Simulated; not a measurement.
# CsTlS: a trial structure relaxed, part 2 of 2

Where does this trial cell of CsTlS go when cell and atoms are let free?

DFT PBE, scalar-relativistic, plane waves, PAW.

**4. Relaxation on the finer mesh**

The end of the coarse run is made exact in the group found at a tolerance of 0.06 Å and reduced to its primitive cell.

Contents of input.yaml:

```yaml
crystal:
  lattice:
    - [5.5564834023, 0.0, 0.0]
    - [-2.7782417011, 4.8120557821, 0.0]
    - [0.0, 0.0, 4.4173587032]
  atoms:
    - { symbol: Cs, position: [0.0, 0.0, 0.5] }
    - { symbol: Tl, position: [0.3333333333, 0.6666666667, 0.0] }
    - { symbol: S, position: [0.6666666667, 0.3333333333, 0.5] }
basis:
  ecutwfc: 420
kpoints:
  mp_grid: { grid: [6, 6, 8] }
hamiltonian:
  xc: pbe
scf:
  occupations: { method: gaussian, width: 0.02 }
output:
  forces: true
  stress: true
  eigenvalues: true
relax:
  adjacent_minimum: "off"
  f_tol: 0.01
  max_steps: 80
  cell: { stress_tol: 0.05 }
```

Started as:

```bash
> dft run input.yaml --threads 1 --pin off --max-ram 2560MiB --backend cpu --events-out ev --progress --plain --runs-dir out
```

What it wrote:

```text
Warning: RAYON_NUM_THREADS=1 ignored (pool sized by the plan → 1); use --threads N
Engine: dft, x86_64-unknown-linux-gnu
Pseudopotentials: kind: paw
Pseudopotential: Cs, paw, valence charge 9, recommended cutoff 420 eV (normal), Cs.paw
Pseudopotential: Tl, paw, valence charge 13, recommended cutoff 420 eV (normal), Tl.paw
Pseudopotential: S, paw, valence charge 6, recommended cutoff 420 eV (normal), S.paw
Functional definition: PBE
  parameter kappa = 0.804
  parameter beta = 0.06672455060314922
  exchange = pbe_x(kappa = kappa, mu = beta*pi^2/3)
  correlation = pbe_c(beta = beta)
Crystal: 3 atoms, lattice volume = 118.112 Å³
Basis set: ecut = 420 eV, 2307 PW (Γ), exchange–correlation on 80×80×60 points (8 copies of the dense FFT grid, shifted against one another)
Bands: 18, of which v1, the nominal top of the filled ones, is band 14 counted from 1 (13 counted from 0)
Symmetry: 12 space group operations
Space group: P-6m2 (ITA 187), of the structure as read, at distance tolerance 4.9e-5 Å
k-points: 35 of 288 (time reversal used)
Non-local potential: Cs, projectors of the file, l = 0: 3, l = 1: 2, l = 2: 2, l = 3: 2
Non-local potential: Tl, projectors of the file, l = 0: 2, l = 1: 2, l = 2: 2, l = 3: 1
Non-local potential: S, projectors of the file, l = 0: 2, l = 1: 2, l = 2: 2
PAW form: soft (Blöchl's): semilocal exchange-correlation on the pseudo side does not see the compensation charge
PAW one-centre angular grid: Cs, 194 points (default); XC on 64 Gauss nodes
PAW one-centre angular grid: Tl, 590 points (default); XC on 64 Gauss nodes
PAW one-centre angular grid: S, 110 points (default); XC on 64 Gauss nodes
Initial density: superposition of atomic densities (neutral atoms: chi_scale 0, normalization atom), corrected by the library's trained network
Initial wavefunctions: pseudopotential atomic-orbital guess
Functional: x = pbe(κ = 0.804, μ = 0.2195149727645171), c = pbe(β = 0.06672455060314922)
SCF iter   1: F=—  HF=-18017.737773 eV  |F-HF|=—  |Δ(HF+E_count)|=         —  Δρ=1.13e-3  dr2=2.70e-3  ethr=1.77e-3  ⟨swp⟩=7.5  Hψ=3492  notcnv=0
preconditioner: auto → Resta (q_TF=auto, 2.146 Å⁻¹)  ε∞=3.7  [insulator: Δε(μ)=0.400 eV  Ē_g=10.619 eV  σ=0.020 eV  W_gap=1.00  n_scr=20 (ndim 8)  ℏωp=17.4 eV  f_vac=0.012  D(μ)=0.00/eV (n_scr^D=0)  ε∞_Penn≈3.7]
SCF iter   2: F=—  HF=-18017.737149 eV  |F-HF|=—  |Δ(HF+E_count)|=   6.24e-4  Δρ=6.18e-4  dr2=8.63e-4  ethr=9.65e-6  ⟨swp⟩=2.5  Hψ=1429  notcnv=0
SCF iter   3: F=—  HF=-18017.737177 eV  |F-HF|=—  |Δ(HF+E_count)|=   2.82e-5  Δρ=1.75e-4  dr2=7.81e-5  ethr=3.08e-6  ⟨swp⟩=2.0  Hψ=1028  notcnv=0
SCF iter   4: F=—  HF=-18017.737225 eV  |F-HF|=—  |Δ(HF+E_count)|=   4.82e-5  Δρ=6.47e-5  dr2=5.99e-6  ethr=2.79e-7  ⟨swp⟩=2.1  Hψ=902  notcnv=0
SCF iter   5: F=—  HF=-18017.737229 eV  |F-HF|=—  |Δ(HF+E_count)|=   3.73e-6  Δρ=2.72e-5  dr2=1.91e-6  ethr=2.14e-8  ⟨swp⟩=2.0  Hψ=928  notcnv=0
SCF iter   6: F=—  HF=-18017.737229 eV  |F-HF|=—  |Δ(HF+E_count)|=   2.07e-7  Δρ=8.68e-6  dr2=1.78e-7  ethr=6.82e-9  ⟨swp⟩=2.0  Hψ=750  notcnv=0
SCF iter   7: F=-18017.737229 eV  HF=-18017.737229 eV  |F-HF|=1.60e-8  |Δ(HF+E_count)|=   1.02e-7  Δρ=3.40e-6  dr2=1.86e-8  ethr=3.57e-10  ⟨swp⟩=5.1  Hψ=2704  notcnv=0
SCF 1 converged in 7 iterations: F = -18017.737229 eV  dr2 = 1.86e-8
relax step   1: F+E_penalty+E_count = -18017.73722896 eV  Δ(F+E_penalty+E_count) = +0.000e0 eV  max|allowed force component| = 3.855e-17 eV/Å  Δτ_max = 0.0000 Å  P = -0.041 GPa  Ω = 118.112 Å³  (7 SCF iters, dr2 threshold 1.00e-7 eV, accepted)
Crystal: 3 atoms, lattice volume = 117.938 Å³
Initial density: handed on by an earlier stage of this run
Initial wavefunctions: those handed on with the density
iter 1 solved again at ethr=5.72e-8 eV; its pass at ethr=3.10e-3 eV (dr2=1.60e-5 eV) is discarded
SCF iter   1: F=—  HF=-18017.737297 eV  |F-HF|=—  |Δ(HF+E_count)|=         —  Δρ=6.01e-5  dr2=1.12e-5  ethr=5.72e-8  ⟨swp⟩=2.4  Hψ=4042  notcnv=0
preconditioner: auto → Resta (q_TF=auto, 2.147 Å⁻¹)  ε∞=3.7  [insulator: Δε(μ)=0.403 eV  Ē_g=10.608 eV  σ=0.020 eV  W_gap=1.00  n_scr=20 (ndim 8)  ℏωp=17.4 eV  f_vac=0.010  D(μ)=0.00/eV (n_scr^D=0)  ε∞_Penn≈3.7]
SCF iter   2: F=—  HF=-18017.737336 eV  |F-HF|=—  |Δ(HF+E_count)|=   3.87e-5  Δρ=2.74e-5  dr2=2.49e-6  ethr=3.98e-8  ⟨swp⟩=2.2  Hψ=804  notcnv=0
SCF iter   3: F=—  HF=-18017.737335 eV  |F-HF|=—  |Δ(HF+E_count)|=   4.91e-7  Δρ=5.04e-6  dr2=8.18e-8  ethr=8.90e-9  ⟨swp⟩=2.0  Hψ=755  notcnv=0
iter 4 did not close the SCF: its close was put off for the readings that it lacked (scf_convergence_deferred on its scf_iter line)
SCF iter   4: F=-18017.737335 eV  HF=-18017.737335 eV  |F-HF|=2.91e-11  |Δ(HF+E_count)|=   3.90e-9  Δρ=2.03e-6  dr2=8.60e-9  ethr=2.92e-10  ⟨swp⟩=2.3  Hψ=1084  notcnv=0
iter 5 did not close the SCF: its close was put off for the readings that it lacked (scf_convergence_deferred on its scf_iter line)
SCF iter   5: F=-18017.737335 eV  HF=-18017.737335 eV  |F-HF|=4.58e-10  |Δ(HF+E_count)|=   1.26e-9  Δρ=5.35e-7  dr2=6.80e-10  ethr=3.07e-11  ⟨swp⟩=2.0  Hψ=1003  notcnv=0
SCF iter   6: F=-18017.737335 eV  HF=-18017.737335 eV  |F-HF|=2.55e-11  |Δ(HF+E_count)|=  7.46e-10  Δρ=9.89e-8  dr2=1.85e-11  ethr=2.43e-12  ⟨swp⟩=2.0  Hψ=1918  notcnv=0
SCF 2 converged in 6 iterations: F = -18017.737335 eV  dr2 = 1.85e-11
relax step   2: F+E_penalty+E_count = -18017.73733522 eV  Δ(F+E_penalty+E_count) = -1.063e-4 eV  max|allowed force component| = 8.789e-17 eV/Å  Δτ_max = 0.0000 Å  P = -0.035 GPa  Ω = 117.938 Å³  energy of the carried Pulay correction = +1.145e-5 eV  (6 SCF iters, dr2 threshold 2.19e-8 eV, accepted)
Crystal: 3 atoms, lattice volume = 117.409 Å³
iter 1 solved again at ethr=2.84e-7 eV; its pass at ethr=3.10e-3 eV (dr2=7.94e-5 eV) is discarded
SCF iter   1: F=—  HF=-18017.737438 eV  |F-HF|=—  |Δ(HF+E_count)|=         —  Δρ=1.33e-4  dr2=5.27e-5  ethr=2.84e-7  ⟨swp⟩=3.3  Hψ=4465  notcnv=0
preconditioner: auto → Resta (q_TF=auto, 2.148 Å⁻¹)  ε∞=3.7  [insulator: Δε(μ)=0.391 eV  Ē_g=10.613 eV  σ=0.020 eV  W_gap=1.00  n_scr=20 (ndim 8)  ℏωp=17.5 eV  f_vac=0.009  D(μ)=0.00/eV (n_scr^D=0)  ε∞_Penn≈3.7]
SCF iter   2: F=—  HF=-18017.737473 eV  |F-HF|=—  |Δ(HF+E_count)|=   3.49e-5  Δρ=6.25e-5  dr2=1.19e-5  ethr=1.88e-7  ⟨swp⟩=1.0  Hψ=633  notcnv=0
SCF iter   3: F=—  HF=-18017.737475 eV  |F-HF|=—  |Δ(HF+E_count)|=   1.69e-6  Δρ=9.95e-6  dr2=2.82e-7  ethr=4.25e-8  ⟨swp⟩=2.1  Hψ=738  notcnv=0
SCF iter   4: F=—  HF=-18017.737473 eV  |F-HF|=—  |Δ(HF+E_count)|=   1.80e-6  Δρ=3.10e-6  dr2=2.20e-8  ethr=1.01e-9  ⟨swp⟩=2.4  Hψ=1041  notcnv=0
iter 5 did not close the SCF: its close was put off for the readings that it lacked (scf_convergence_deferred on its scf_iter line)
SCF iter   5: F=-18017.737473 eV  HF=-18017.737473 eV  |F-HF|=6.69e-10  |Δ(HF+E_count)|=   7.76e-9  Δρ=8.65e-7  dr2=1.61e-9  ethr=7.86e-11  ⟨swp⟩=2.0  Hψ=1030  notcnv=0
SCF iter   6: F=-18017.737473 eV  HF=-18017.737473 eV  |F-HF|=9.09e-11  |Δ(HF+E_count)|=   1.26e-9  Δρ=1.91e-7  dr2=5.95e-11  ethr=5.74e-12  ⟨swp⟩=2.0  Hψ=2247  notcnv=0
SCF 3 converged in 6 iterations: F = -18017.737473 eV  dr2 = 5.95e-11
relax step   3: F+E_penalty+E_count = -18017.73747291 eV  Δ(F+E_penalty+E_count) = -1.377e-4 eV  max|allowed force component| = 8.943e-17 eV/Å  Δτ_max = 0.0000 Å  P = -0.003 GPa  Ω = 117.409 Å³  energy of the carried Pulay correction = +4.654e-5 eV  (6 SCF iters, dr2 threshold 1.11e-8 eV, accepted)
Initial wavefunctions: pseudopotential atomic-orbital guess (no wavefunctions were taken with the density)
iter 1 solved again at ethr=4.13e-7 eV; its pass at ethr=3.10e-3 eV (dr2=1.16e-4 eV) is discarded
SCF iter   1: F=—  HF=-18017.737381 eV  |F-HF|=—  |Δ(HF+E_count)|=         —  Δρ=6.60e-6  dr2=1.08e-8  ethr=4.13e-7  ⟨swp⟩=3.3  Hψ=5363  notcnv=0
eigensolver tolerance schedule: the retry pair's looser diagonalisation over-reported the residual by 10748.49 of it (diagonalisation noise at an unbounded share of the residual, at the tolerance the schedule requests for it); recorded, not acted on — ethr = c·dr2/N_el stays at c = 1.0e-1
preconditioner: auto → Resta (q_TF=auto, 2.148 Å⁻¹)  ε∞=3.7  [insulator: Δε(μ)=0.396 eV  Ē_g=10.615 eV  σ=0.020 eV  W_gap=1.00  n_scr=20 (ndim 8)  ℏωp=17.5 eV  f_vac=0.009  D(μ)=0.00/eV (n_scr^D=0)  ε∞_Penn≈3.7]
SCF iter   2: F=—  HF=-18017.737424 eV  |F-HF|=—  |Δ(HF+E_count)|=   4.30e-5  Δρ=3.31e-6  dr2=2.11e-9  ethr=3.84e-11  ⟨swp⟩=2.8  Hψ=1375  notcnv=0
SCF iter   3: F=—  HF=-18017.737424 eV  |F-HF|=—  |Δ(HF+E_count)|=   4.95e-9  Δρ=1.34e-6  dr2=3.75e-10  ethr=7.52e-12  ⟨swp⟩=2.4  Hψ=1011  notcnv=0
iter 4 did not close the SCF: its close was put off for the readings that it lacked (scf_convergence_deferred on its scf_iter line)
SCF iter   4: F=-18017.737424 eV  HF=-18017.737424 eV  |F-HF|=7.28e-12  |Δ(HF+E_count)|=   1.10e-9  Δρ=7.65e-8  dr2=9.85e-12  ethr=1.34e-12  ⟨swp⟩=2.0  Hψ=1030  notcnv=0
iter 5 did not close the SCF: its close was put off for the readings that it lacked (scf_convergence_deferred on its scf_iter line)
SCF iter   5: F=-18017.737424 eV  HF=-18017.737424 eV  |F-HF|=3.64e-12  |Δ(HF+E_count)|=  1.09e-11  Δρ=2.53e-8  dr2=1.72e-12  ethr=1.00e-12  ⟨swp⟩=1.0  Hψ=630  notcnv=0
iter 6 did not close the SCF: its close was put off for the readings that it lacked (scf_convergence_deferred on its scf_iter line)
SCF iter   6: F=-18017.737424 eV  HF=-18017.737424 eV  |F-HF|=7.28e-12  |Δ(HF+E_count)|=  7.28e-12  Δρ=3.44e-9  dr2=2.50e-14  ethr=1.00e-12  ⟨swp⟩=1.0  Hψ=630  notcnv=0
iter 7 did not close the SCF: its close was put off for the readings that it lacked (scf_convergence_deferred on its scf_iter line)
SCF iter   7: F=-18017.737424 eV  HF=-18017.737424 eV  |F-HF|=7.28e-12  |Δ(HF+E_count)|=    0.00e0  Δρ=9.35e-10  dr2=1.61e-15  ethr=1.00e-12  ⟨swp⟩=1.0  Hψ=630  notcnv=0
SCF iter   8: F=-18017.737424 eV  HF=-18017.737424 eV  |F-HF|=3.64e-12  |Δ(HF+E_count)|=  7.28e-12  Δρ=3.32e-10  dr2=2.00e-16  ethr=1.00e-12  ⟨swp⟩=2.2  Hψ=1882  notcnv=0
SCF 4 converged in 8 iterations: F = -18017.737424 eV  dr2 = 2.00e-16
relax step   4: F+E_penalty+E_count = -18017.73742434 eV  Δ(F+E_penalty+E_count) = +4.857e-5 eV  max|allowed force component| = 6.476e-17 eV/Å  Δτ_max = 0.0000 Å  P = -0.003 GPa  Ω = 117.409 Å³  stress off target by 4.70e-3 GPa  SCF on the basis re-selected at this cell (its energy is not comparable with the rows above)  (8 SCF iters)
basis re-selected at this cell: Δ(F+E_penalty+E_count) = +4.857e-5 eV, ΔP = +0.000 GPa vs the last step (what re-selecting the basis moved, of the pressure what is left beyond the Pulay correction that the steps carried, after the strain that the cell walked since its last selection, with what the two solves' SCF thresholds leave and, on support functions, any second-order correction that the steps lacked; it is no measure of the basis error at this ecutwfc). This SCF's stress stands 4.70e-3 GPa from its target on what of the cell is left free (relax.cell.stress_tol is 5.00e-2 GPa) and its largest allowed force component is 6.48e-17 eV/Å (relax.f_tol is 1.00e-2 eV/Å): within both
SCF converged after 8 iterations
Free energy (F): -18017.737424 eV
Harris-Foulkes:  -18017.737424 eV  (|F-HF|=3.64e-12)
Internal energy: -18017.737424 eV  (E = F + TS)
E sigma→0 (E₀):  -18017.737424 eV
Fermi energy:    5.129676 eV
--- Per-component energies (eV) ---
  E_band       = -107.386592
  E_kinetic    = 579.813841
  E_local      = -1526.075574  (includes V_loc(G=0)·N_el)
  E_nonlocal   = 376.296591
  E_hartree    = 556.667463
  E_xc         = -501.960009
  E_vxc        = -355.337121  (∫ρ·V_xc dr)
  E_paw        = -15829.260540  (= ΣΔE_a)
  E_vpaw       = -295.419287  (= ΣTr[D̂ρ^β])
  E_aug_tail   = 0.000034  (compensation charges beyond the density's cutoff)
  E_ewald      = -1673.219229
  E_smearing   = -0.000000  (= −TS)
  E_closure    = 0.000000  (closes the sum)
  Σ components = -18017.737424   (vs F -18017.737424, Δ=0.00e0)
--- Forces (eV/Å), atoms counted from 1 ---
  atom   1  Cs     0.00000000     0.00000000    -0.00000000
  atom   2  Tl    -0.00000000     0.00000000    -0.00000000
  atom   3  S      0.00000000    -0.00000000     0.00000000
  max |Σ_I F_I| component: 3.47e-17 eV/Å
--- Stress (GPa, compression-positive) ---
       -0.004696       0.000000       0.000000
        0.000000      -0.004696      -0.000000
        0.000000      -0.000000       0.000504
  P = ⅓ Tr σ = -0.0030 GPa (-0.030 kbar)
--- Band table (eV; the first three rows and the last of 35) ---
  k-point 0: bands = ["-16.3538", "-6.8298", "-6.8203", "-6.8203", "-6.7877", "-6.7877", "-5.3999", "-3.2456", "-3.2456", "-3.2105", "-0.9691", "3.7303", "3.7303", "4.9066", "7.8134", "7.8134", "7.9755", "9.1657"]
  k-point 1: bands = ["-16.3480", "-6.8214", "-6.8190", "-6.8190", "-6.7916", "-6.7916", "-5.3819", "-3.3309", "-3.2348", "-3.2348", "-0.8755", "3.7879", "3.7879", "4.7878", "7.7042", "7.7042", "8.0534", "8.5094"]
  k-point 2: bands = ["-16.3339", "-6.8161", "-6.8161", "-6.8014", "-6.8009", "-6.8009", "-5.3367", "-3.5917", "-3.2085", "-3.2085", "-0.6685", "3.9383", "3.9383", "4.5654", "6.8244", "7.4269", "7.4269", "9.4347"]
  k-point 34: bands = ["-16.3041", "-6.8498", "-6.8155", "-6.8070", "-6.8054", "-6.7668", "-5.5692", "-3.7337", "-3.3492", "-2.6236", "-0.6286", "3.3801", "4.0958", "4.3528", "6.2139", "6.9587", "7.4471", "9.9116"]
--- Relaxed structure (3 steps of the walk, 3 accepted, 1 SCFs on fresh bases) ---
  F+E_penalty+E_count = -18017.73742434 eV   max|allowed force component| = 6.476e-17 eV/Å   (the final SCF, on the basis selected at the relaxed cell)
  cell:  # Å, volume = 117.4093 Å³
    - [5.555675891646529, -2.886329904189101e-11, 0.0]
    - [-2.777837945798268, 4.811356457373087, 0.0]
    - [0.0, 0.0, 4.392360294499041]
  atoms:
    - { symbol: Cs, position: [8.524273233209458e-35, -6.67050297365718e-36, 0.5] }
    - { symbol: Tl, position: [0.3333333333333333, 0.6666666666666666, 0.0] }
    - { symbol: S, position: [0.6666666666666666, 0.3333333333333333, 0.5] }
```

Wall time 11 s (1 thread of AMD EPYC 9R45 (Zen 5), shared host); peak memory 0.44 GiB.

The steps of the relaxation:

```
step  E - E(step 1) (eV/cell)  largest force component (eV/Å)  pressure (GPa)  volume (Å³)
   1                   0.0000                          0.0000           -0.04       118.11
   2                  -0.0001                          0.0000           -0.04       117.94
   3                  -0.0002                          0.0000            0.00       117.41
   4                  -0.0002                          0.0000            0.00       117.41
```

Step 1 is the start. Step 4 repeats the geometry before it on a plane-wave basis chosen anew for that cell, so its energy need not be comparable with the rows above.

|  | before | after | change |
| --- | --- | --- | --- |
| a (Å) | 5.556 | 5.556 | 0.0 % |
| b (Å) | 5.556 | 5.556 | 0.0 % |
| c (Å) | 4.417 | 4.392 | -0.6 % |
| volume (Å³/atom) | 39.37 | 39.14 | -0.6 % |
| shortest distance (Å) | 3.208 | 3.208 | 0.0 % |
| space group (0.01 Å) | P-6m2 | P-6m2 | same |

Forces and stress were held to the start's 12 operations: a distortion of lower symmetry was not tested.

**5. Variant: mp_grid.shift [0.5, 0.5, 0.5]**

Contents of input.yaml:

```yaml
crystal:
  lattice:
    - [5.5556758916, 0.0, 0.0]
    - [-2.7778379458, 4.8113564574, 0.0]
    - [0.0, 0.0, 4.3923602945]
  atoms:
    - { symbol: Cs, position: [0.0, 0.0, 0.5] }
    - { symbol: Tl, position: [0.3333333333, 0.6666666667, 0.0] }
    - { symbol: S, position: [0.6666666667, 0.3333333333, 0.5] }
basis:
  ecutwfc: 420
kpoints:
  mp_grid: { grid: [6, 6, 8], shift: [0.5, 0.5, 0.5] }
hamiltonian:
  xc: pbe
scf:
  occupations: { method: gaussian, width: 0.02 }
output:
  forces: true
  eigenvalues: true
  stress: true
```

Started as:

```bash
> dft run input.yaml --threads 1 --pin off --max-ram 2560MiB --backend cpu --events-out ev --progress --plain --runs-dir out
```

What it wrote (excerpt; [...] marks lines left out):

```text
Warning: crystal.symmetry: narrowed to the stabiliser of the k-point mesh — unitary ops 12 → 4; excluded 8 operations that carry a point of the 6×6×8 mesh (shift [0.5, 0.5, 0.5]) off the mesh (the run samples exactly the mesh kpoints.mp_grid names, as under crystal.symmetry.detect: false, [...]
Warning: RAYON_NUM_THREADS=1 ignored (pool sized by the plan → 1); use --threads N
[...]
[... 5 set-up lines as earlier in the session ...]
[...]
Crystal: 3 atoms, lattice volume = 117.409 Å³
Basis set: ecut = 420 eV, 2307 PW (Γ), exchange–correlation on 80×80×60 points (8 copies of the dense FFT grid, shifted against one another)
Bands: 18, of which v1, the nominal top of the filled ones, is band 14 counted from 1 (13 counted from 0)
Symmetry: 4 space group operations
k-points: 48 of 288 (time reversal used)
[...]
SCF iter   1: F=—  HF=-18017.738130 eV  |F-HF|=—  |Δ(HF+E_count)|=         —  Δρ=1.13e-3  dr2=2.67e-3  ethr=1.77e-3  ⟨swp⟩=7.7  Hψ=4874  notcnv=0
[...]
SCF iter   6: F=-18017.737651 eV  HF=-18017.737651 eV  |F-HF|=4.44e-8  |Δ(HF+E_count)|=   1.72e-7  Δρ=5.94e-6  dr2=5.50e-8  ethr=3.57e-10  ⟨swp⟩=5.8  Hψ=3978  notcnv=0
[...]
SCF converged after 6 iterations
Free energy (F): -18017.737651 eV
[...]
E sigma→0 (E₀):  -18017.737651 eV
Fermi energy:    5.249976 eV
[...]
--- Forces (eV/Å), atoms counted from 1 ---
  atom   1  Cs    -0.00018732     0.00010815     0.00000000
  atom   2  Tl    -0.00002750     0.00001588     0.00000000
  atom   3  S      0.00021375    -0.00012341     0.00000000
[...]
--- Stress (GPa, compression-positive) ---
       -0.003998       0.000433       0.000000
        0.000433      -0.003499       0.000000
        0.000000       0.000000      -0.003599
  P = ⅓ Tr σ = -0.0037 GPa (-0.037 kbar)
--- Band table (eV; the first three rows and the last of 48) ---
  k-point 0: bands = ["-16.3503", "-6.8269", "-6.8199", "-6.8175", "-6.7898", "-6.7886", "-5.4617", "-3.2680", "-3.2337", "-3.1641", "-0.9443", "3.8449", "3.9326", "4.8691", "7.0232", "7.6982", "8.3869", "8.8930"]
[...]
```

It took 3.4 s on 1 thread of AMD EPYC 9R45 (Zen 5), shared host; peak memory 0.43 GiB.

| run | ending | energy change | pressure (GPa) | gap (eV) | force (eV/Å) | cycles | time |
| --- | --- | --- | --- | --- | --- | --- | --- |
| step 4 | converged | 0 | 0.0 | 0.40 | 0.00 | - | 11 s |
| variant | converged | -0.1 meV/atom | 0.0 | 0.73 | 0.00 | 6 | 3.4 s |

Changing the k-point mesh moves the energy by -0.1 meV/atom, and the gap on the mesh goes from 0.40 to 0.73 eV. The energy is not variational in the mesh, so the sign tells nothing. A gap read on a mesh depends on which points the mesh holds, and a coarse mesh shifts the density too.

**6. Results**

The summary covers parts 1 to 2. Changes of volume or cell count from the first structure of part 1.

```
                              quantity                                                                       value
symmetry at the end (tolerance 0.02 Å)                                                 space group P-6m2 (No. 187)
                     conventional cell  a = 5.556 Å, b = 5.556 Å, c = 4.392 Å, α = 90.00°, β = 90.00°, γ = 120.00°
                                volume                                                               39.14 Å³/atom
              energy over the elements                                                               -0.25 eV/atom
                       gap on the mesh                                                                     0.40 eV
```

**Reading.** The space group P-6m2 (No. 187) is kept, and the volume per atom grows by 12.2 % from the first guess. A negative formation energy is needed for stability but isn't enough; other structures and compounds were not set against it here. No finished test with a distortion of lower symmetry is shown, so the end may be a saddle point. Spin-orbit coupling is left out, which matters for the bands of Tl.
